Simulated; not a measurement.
# Ti3C2: energy landscapes

The task, for Ti3C2: get the zone-centre phonons and trace the energy along mode 1.

Method: DFT PBEsol, scalar-relativistic, plane waves, PAW.

1 further run of the same task is left out (set aside as unsound or not needed). Runs told in other sessions of the task aren't counted.

### Step 1. Starting point

It takes space group P6_3/mmc (No. 194, hexagonal). Conventional cell: a = 3.042 Å, b = 3.042 Å, c = 14.985 Å, α = 90.00°, β = 90.00°, γ = 120.00°. Around Ti (site symmetry 3m) lie 3 C at 2.05 Å. Ti (site symmetry -3m) is surrounded by 6 C at 2.18 Å. Around C (site symmetry 3m) lie 6 Ti at 2.05 to 2.18 Å.

As a file:

```
Ti C
1.0
     3.04209    0.00000    0.00000
    -1.52104    2.63453    0.00000
     0.00000    0.00000   14.98465
Ti C
6 4
Direct
  0.33333 0.66667 0.84379
  0.66667 0.33333 0.34379
  0.66667 0.33333 0.15621
  0.33333 0.66667 0.65621
  0.00000 0.00000 0.00000
  0.00000 0.00000 0.50000
  0.66667 0.33333 0.91438
  0.33333 0.66667 0.41438
  0.66667 0.33333 0.58562
  0.33333 0.66667 0.08562
```

It goes back to an entry of the Materials Project, which need not be the stable form.

It is the result of an earlier relaxation at this level (volume 12.01 Å³/atom; gap on the mesh: none (metal)).

### Step 2. The reference cell

The reference gives a free energy of -15837.8372 eV, pressure 0.00 GPa, largest force 0.016 eV/Å and gap on the mesh none (metal). It was computed beforehand with the settings of the runs below.

### Step 3. Normal modes

The input, input.yaml:

```yaml
crystal:
  lattice:
    - [3.0420899491, 0.0, 0.0]
    - [-1.5210449746, 2.6345271765, 0.0]
    - [0.0, 0.0, 14.9846493651]
  atoms:
    - { symbol: Ti, position: [0.3333333333, 0.6666666667, 0.843791465] }
    - { symbol: Ti, position: [0.6666666667, 0.3333333333, 0.343791465] }
    - { symbol: Ti, position: [0.6666666667, 0.3333333333, 0.156208535] }
    - { symbol: Ti, position: [0.3333333333, 0.6666666667, 0.656208535] }
    - { symbol: Ti, position: [0.0, 0.0, 0.0] }
    - { symbol: Ti, position: [0.0, 0.0, 0.5] }
    - { symbol: C, position: [0.6666666667, 0.3333333333, 0.9143810442] }
    - { symbol: C, position: [0.3333333333, 0.6666666667, 0.4143810442] }
    - { symbol: C, position: [0.6666666667, 0.3333333333, 0.5856189558] }
    - { symbol: C, position: [0.3333333333, 0.6666666667, 0.0856189558] }
basis:
  ecutwfc: 420
kpoints:
  mp_grid: { grid: [18, 18, 4] }
hamiltonian:
  xc: pbesol
scf:
  occupations: { method: gaussian, width: 0.15 }
output:
  eigenvalues: true
phonons:
  method: fd
  supercell: [1, 1, 1]
  amplitude: 0.02
  eigenvectors: true
  dielectric: false
```

Run with:

```bash
$ dft run input.yaml --threads 2 --pin off --max-ram 5120MiB --backend cpu --events-out ev --progress --plain --runs-dir out
```

Output (excerpt; [...] marks lines left out):

```text
Warning: RAYON_NUM_THREADS=2 ignored (pool sized by the plan → 2); use --threads N
[...]
Pseudopotentials: kind: paw
Pseudopotential: Ti, paw, valence charge 12, recommended cutoff 420 eV (normal), Ti.paw
Pseudopotential: C, paw, valence charge 4, recommended cutoff 420 eV (normal), C.paw
Functional definition: PBEsol
[...]
Crystal: 10 atoms, lattice volume = 120.094 Å³
Basis set: ecut = 420 eV, 2355 PW (Γ), exchange–correlation on 48×48×216 points (8 copies of the dense FFT grid, shifted against one another)
Bands: 54, of which v1, the nominal top of the filled ones, is band 44 counted from 1 (43 counted from 0)
Symmetry: 24 space group operations
k-points: 111 of 1296
[...]
SCF iter   1: F=—  HF=-15837.867767 eV  |F-HF|=—  |Δ(HF+E_count)|=         —  Δρ=9.96e-3  dr2=1.10e-1  ethr=1.77e-3  ⟨swp⟩=4.7  Hψ=22830  notcnv=0
[...]
Symmetry: 2 space group operations
[...]
SCF iter   8: F=-15837.834755 eV  HF=-15837.834755 eV  |F-HF|=9.09e-12  |Δ(HF+E_count)|=  9.09e-12  Δρ=3.79e-8  dr2=8.43e-12  ethr=1.00e-12  ⟨swp⟩=4.0  Hψ=53114  notcnv=0
[...]
SCF converged after 10 iterations
Free energy (F): -15837.837152 eV
[...]
E sigma→0 (E₀):  -15837.821607 eV
Entropy (-TS):   -0.031090 eV (-3.109 meV/atom)
Fermi energy:    13.831350 eV
[...]
--- Forces (eV/Å), atoms counted from 1 ---
  atom   1  Ti    -0.00000000     0.00000000     0.01563485
  atom   2  Ti     0.00000000    -0.00000000     0.01563485
  atom   3  Ti     0.00000000    -0.00000000    -0.01563485
  atom   4  Ti    -0.00000000     0.00000000    -0.01563485
  atom   5  Ti     0.00000000     0.00000000     0.00000000
  atom   6  Ti    -0.00000000    -0.00000000    -0.00000000
  atom   7  C      0.00000000    -0.00000000    -0.00609435
  atom   8  C      0.00000000     0.00000000    -0.00609435
[...]
--- Band table (eV; the first three rows and the last of 111) ---
[...]
--- Phonons: 5 displaced members + reference (amplitude 0.02 Å, Σ member SCF iterations 48) ---
  symmetry images taken by strict's conditions (phonons.symmetry_images: auto; settled by no image being taken that strict refuses)
  ASR residual: 4.310e-3 → 0.000e0 eV/Å²; symmetrization residual: 4.222e-3 eV/Å²
  largest component of a force at the reference: 1.6e-2 eV/Å
  ASR residual per site (eV/Å²): 4.31e-3 4.31e-3 4.31e-3 4.31e-3 2.28e-3 2.28e-3 3.16e-3 3.16e-3 3.16e-3 3.16e-3
  Γ frequencies (cm⁻¹): -39.87 -39.87 0.00 0.00 0.00 132.43 152.89 152.89 164.23 164.23 239.15 279.44 282.39 282.39 286.19 286.19 383.55 394.64 576.98 578.26 644.32 644.32 647.00 647.00 649.93 649.93 651.71 651.71 670.19 676.58
  density of states and harmonic sums: on the 23×23×5 q-mesh, interpolated from the force constants of a 1×1×1 supercell (no non-analytic term)
  largest difference from the sums on the solved wave vectors: F 4.35e-1 eV, S 8.63e-4 and C_V 4.28e-4 eV/K
[...]
```

Wall time 8.5 min (2 threads of Arm Neoverse V2, shared host); peak memory 1.9 GiB.

The modes, lowest first (cm⁻¹, without the LO–TO term): 1: 40i, 2: 40i, 3: 0, 4: 0, 5: 0, 6: 132, 7: 153, 8: 153, 9: 164, 10: 164, 11: 239, 12: 279, 13: 282, 14: 282, 15: 286, 16: 286, 17: 384, 18: 395, 19: 577, 20: 578, 21: 644, 22: 644, 23: 647, 24: 647, 25: 650, 26: 650, 27: 652, 28: 652, 29: 670, 30: 677. Three modes near zero are the rigid translations.

### Step 4. Next: a frozen normal mode

Mode 1 of the phonon run on this cell, counted from the lowest, is frozen in: each atom moves by x times its row below, so x is the largest displacement.

```
atom      ux     uy     uz
 Ti1  -1.000  0.000  0.000
 Ti2   1.000  0.000  0.000
 Ti3  -1.000  0.000  0.000
 Ti4   1.000  0.000  0.000
 Ti5  -0.934  0.000  0.000
 Ti6   0.934  0.000  0.000
  C7  -0.954  0.000  0.000
  C8   0.954  0.000  0.000
  C9   0.954  0.000  0.000
 C10  -0.954  0.000  0.000
```

### Step 5. Point x = -0.400 Å

The input, input.yaml:

```yaml
crystal:
  lattice:
    - [3.0420899491, 0.0, 0.0]
    - [-1.5210449746, 2.6345271765, 0.0]
    - [0.0, 0.0, 14.9846493651]
  atoms:
    - { symbol: Ti, position: [0.4648218845, 0.6666666667, 0.843791465] }
    - { symbol: Ti, position: [0.5351781155, 0.3333333333, 0.343791465] }
    - { symbol: Ti, position: [0.7981552179, 0.3333333333, 0.156208535] }
    - { symbol: Ti, position: [0.2018447821, 0.6666666667, 0.656208535] }
    - { symbol: Ti, position: [0.122845413, 0.0, 0.0] }
    - { symbol: Ti, position: [-0.122845413, 0.0, 0.5] }
    - { symbol: C, position: [0.7921713504, 0.3333333333, 0.9143810442] }
    - { symbol: C, position: [0.2078286496, 0.6666666667, 0.4143810442] }
    - { symbol: C, position: [0.541161983, 0.3333333333, 0.5856189558] }
    - { symbol: C, position: [0.458838017, 0.6666666667, 0.0856189558] }
basis:
  ecutwfc: 420
kpoints:
  mp_grid: { grid: [18, 18, 4] }
hamiltonian:
  xc: pbesol
scf:
  occupations: { method: gaussian, width: 0.15 }
output:
  forces: true
  stress: true
  eigenvalues: true
```

Run with:

```bash
$ dft run input.yaml --threads 2 --pin off --max-ram 5120MiB --backend cpu --events-out ev --progress --plain --runs-dir out
```

Output (excerpt; [...] marks lines left out):

```text
Warning: RAYON_NUM_THREADS=2 ignored (pool sized by the plan → 2); use --threads N
[...]
Pseudopotentials: kind: paw
Pseudopotential: Ti, paw, valence charge 12, recommended cutoff 420 eV (normal), Ti.paw
Pseudopotential: C, paw, valence charge 4, recommended cutoff 420 eV (normal), C.paw
Functional definition: PBEsol
[...]
Crystal: 10 atoms, lattice volume = 120.094 Å³
Basis set: ecut = 420 eV, 2355 PW (Γ), exchange–correlation on 48×48×216 points (8 copies of the dense FFT grid, shifted against one another)
Bands: 54, of which v1, the nominal top of the filled ones, is band 44 counted from 1 (43 counted from 0)
Symmetry: 4 space group operations
Space group: C2221 (ITA 20), of the structure as read, at distance tolerance 4.9e-5 Å
k-points: 273 of 1296 (time reversal used)
[...]
SCF converged after 8 iterations
Free energy (F): -15837.945917 eV
[...]
E sigma→0 (E₀):  -15837.923797 eV
Entropy (-TS):   -0.044239 eV (-4.424 meV/atom)
Fermi energy:    13.738072 eV
[...]
--- Forces (eV/Å), atoms counted from 1 ---
  atom   1  Ti    -0.02433777    -0.01725910    -0.21038684
  atom   2  Ti     0.02433777     0.01725910    -0.21038684
  atom   3  Ti    -0.02433777     0.01725910     0.21038684
  atom   4  Ti     0.02433777    -0.01725910     0.21038684
  atom   5  Ti     0.12714401     0.00000000     0.00000000
  atom   6  Ti    -0.12714401    -0.00000000     0.00000000
  atom   7  C      0.06026244     0.02379823    -0.00803815
  atom   8  C     -0.06026244    -0.02379823    -0.00803815
[...]
--- Stress (GPa, compression-positive) ---
        2.073175       0.000000       0.000000
        0.000000       0.278504       0.000000
        0.000000       0.000000      -1.549816
  P = ⅓ Tr σ = 0.2673 GPa (2.673 kbar)
--- Band table (eV; the first three rows and the last of 273) ---
[...]
```

Wall time 72 s (2 threads of Arm Neoverse V2, shared host); peak memory 1.3 GiB.

### Step 6. Point x = 0.300 Å

The input, input.yaml:

```yaml
crystal:
  lattice:
    - [3.0420899491, 0.0, 0.0]
    - [-1.5210449746, 2.6345271765, 0.0]
    - [0.0, 0.0, 14.9846493651]
  atoms:
    - { symbol: Ti, position: [0.2347169199, 0.6666666667, 0.843791465] }
    - { symbol: Ti, position: [0.7652830801, 0.3333333333, 0.343791465] }
    - { symbol: Ti, position: [0.5680502533, 0.3333333333, 0.156208535] }
    - { symbol: Ti, position: [0.4319497467, 0.6666666667, 0.656208535] }
    - { symbol: Ti, position: [-0.0921340598, 0.0, 0.0] }
    - { symbol: Ti, position: [0.0921340598, 0.0, 0.5] }
    - { symbol: C, position: [0.5725381539, 0.3333333333, 0.9143810442] }
    - { symbol: C, position: [0.4274618461, 0.6666666667, 0.4143810442] }
    - { symbol: C, position: [0.7607951795, 0.3333333333, 0.5856189558] }
    - { symbol: C, position: [0.2392048205, 0.6666666667, 0.0856189558] }
basis:
  ecutwfc: 420
kpoints:
  mp_grid: { grid: [18, 18, 4] }
hamiltonian:
  xc: pbesol
scf:
  occupations: { method: gaussian, width: 0.15 }
output:
  forces: true
  stress: true
  eigenvalues: true
```

Run with:

```bash
$ dft run input.yaml --threads 2 --pin off --max-ram 5120MiB --backend cpu --events-out ev --progress --plain --runs-dir out
```

Output (excerpt; [...] marks lines left out):

```text
Warning: RAYON_NUM_THREADS=2 ignored (pool sized by the plan → 2); use --threads N
[...]
Pseudopotentials: kind: paw
Pseudopotential: Ti, paw, valence charge 12, recommended cutoff 420 eV (normal), Ti.paw
Pseudopotential: C, paw, valence charge 4, recommended cutoff 420 eV (normal), C.paw
Functional definition: PBEsol
[...]
Crystal: 10 atoms, lattice volume = 120.094 Å³
Basis set: ecut = 420 eV, 2355 PW (Γ), exchange–correlation on 48×48×216 points (8 copies of the dense FFT grid, shifted against one another)
Bands: 54, of which v1, the nominal top of the filled ones, is band 44 counted from 1 (43 counted from 0)
Symmetry: 4 space group operations
Space group: C2221 (ITA 20), of the structure as read, at distance tolerance 4.9e-5 Å
k-points: 273 of 1296 (time reversal used)
[...]
SCF converged after 8 iterations
Free energy (F): -15837.907411 eV
[...]
E sigma→0 (E₀):  -15837.888875 eV
Entropy (-TS):   -0.037073 eV (-3.707 meV/atom)
Fermi energy:    13.781679 eV
[...]
--- Forces (eV/Å), atoms counted from 1 ---
  atom   1  Ti    -0.02172629    -0.01116668    -0.11814154
  atom   2  Ti     0.02172629     0.01116668    -0.11814154
  atom   3  Ti    -0.02172629     0.01116668     0.11814154
  atom   4  Ti     0.02172629    -0.01116668     0.11814154
  atom   5  Ti    -0.08742135    -0.00000000     0.00000000
  atom   6  Ti     0.08742135     0.00000000     0.00000000
  atom   7  C     -0.03545288     0.01525954    -0.00812577
  atom   8  C      0.03545288    -0.01525954    -0.00812577
[...]
--- Stress (GPa, compression-positive) ---
        1.200029       0.000000       0.000000
        0.000000       0.170929       0.000000
        0.000000       0.000000      -0.994740
  P = ⅓ Tr σ = 0.1254 GPa (1.254 kbar)
--- Band table (eV; the first three rows and the last of 273) ---
[...]
```

It took 73 s on 2 threads of Arm Neoverse V2, shared host; peak memory 1.3 GiB.

### Step 7. At x = -0.200 Å

The input, input.yaml:

```yaml
crystal:
  lattice:
    - [3.0420899491, 0.0, 0.0]
    - [-1.5210449746, 2.6345271765, 0.0]
    - [0.0, 0.0, 14.9846493651]
  atoms:
    - { symbol: Ti, position: [0.3990776089, 0.6666666667, 0.843791465] }
    - { symbol: Ti, position: [0.6009223911, 0.3333333333, 0.343791465] }
    - { symbol: Ti, position: [0.7324109423, 0.3333333333, 0.156208535] }
    - { symbol: Ti, position: [0.2675890577, 0.6666666667, 0.656208535] }
    - { symbol: Ti, position: [0.0614227065, 0.0, 0.0] }
    - { symbol: Ti, position: [-0.0614227065, 0.0, 0.5] }
    - { symbol: C, position: [0.7294190085, 0.3333333333, 0.9143810442] }
    - { symbol: C, position: [0.2705809915, 0.6666666667, 0.4143810442] }
    - { symbol: C, position: [0.6039143248, 0.3333333333, 0.5856189558] }
    - { symbol: C, position: [0.3960856752, 0.6666666667, 0.0856189558] }
basis:
  ecutwfc: 420
kpoints:
  mp_grid: { grid: [18, 18, 4] }
hamiltonian:
  xc: pbesol
scf:
  occupations: { method: gaussian, width: 0.15 }
output:
  forces: true
  stress: true
  eigenvalues: true
```

Run with:

```bash
$ dft run input.yaml --threads 2 --pin off --max-ram 5120MiB --backend cpu --events-out ev --progress --plain --runs-dir out
```

Output (excerpt; [...] marks lines left out):

```text
Warning: RAYON_NUM_THREADS=2 ignored (pool sized by the plan → 2); use --threads N
[...]
Pseudopotentials: kind: paw
Pseudopotential: Ti, paw, valence charge 12, recommended cutoff 420 eV (normal), Ti.paw
Pseudopotential: C, paw, valence charge 4, recommended cutoff 420 eV (normal), C.paw
Functional definition: PBEsol
[...]
Crystal: 10 atoms, lattice volume = 120.094 Å³
Basis set: ecut = 420 eV, 2355 PW (Γ), exchange–correlation on 48×48×216 points (8 copies of the dense FFT grid, shifted against one another)
Bands: 54, of which v1, the nominal top of the filled ones, is band 44 counted from 1 (43 counted from 0)
Symmetry: 4 space group operations
Space group: C2221 (ITA 20), of the structure as read, at distance tolerance 4.9e-5 Å
k-points: 273 of 1296 (time reversal used)
[...]
SCF converged after 8 iterations
Free energy (F): -15837.871597 eV
[...]
E sigma→0 (E₀):  -15837.855044 eV
Entropy (-TS):   -0.033108 eV (-3.311 meV/atom)
Fermi energy:    13.810489 eV
[...]
--- Forces (eV/Å), atoms counted from 1 ---
  atom   1  Ti     0.03635799    -0.00547146    -0.04608683
  atom   2  Ti    -0.03635799     0.00547146    -0.04608683
  atom   3  Ti     0.03635799     0.00547146     0.04608683
  atom   4  Ti    -0.03635799    -0.00547146     0.04608683
  atom   5  Ti     0.05477303     0.00000000     0.00000000
  atom   6  Ti    -0.05477303    -0.00000000     0.00000000
  atom   7  C      0.01822700     0.00739422    -0.00731046
  atom   8  C     -0.01822700    -0.00739422    -0.00731046
[...]
--- Stress (GPa, compression-positive) ---
        0.542372       0.000000       0.000000
        0.000000       0.077355       0.000000
        0.000000      -0.000000      -0.482606
  P = ⅓ Tr σ = 0.0457 GPa (0.457 kbar)
--- Band table (eV; the first three rows and the last of 273) ---
[...]
```

Run time: 73 s. Hardware: 2 threads of Arm Neoverse V2, shared host; peak memory 1.3 GiB.

(Continued in part 2 of 2.)
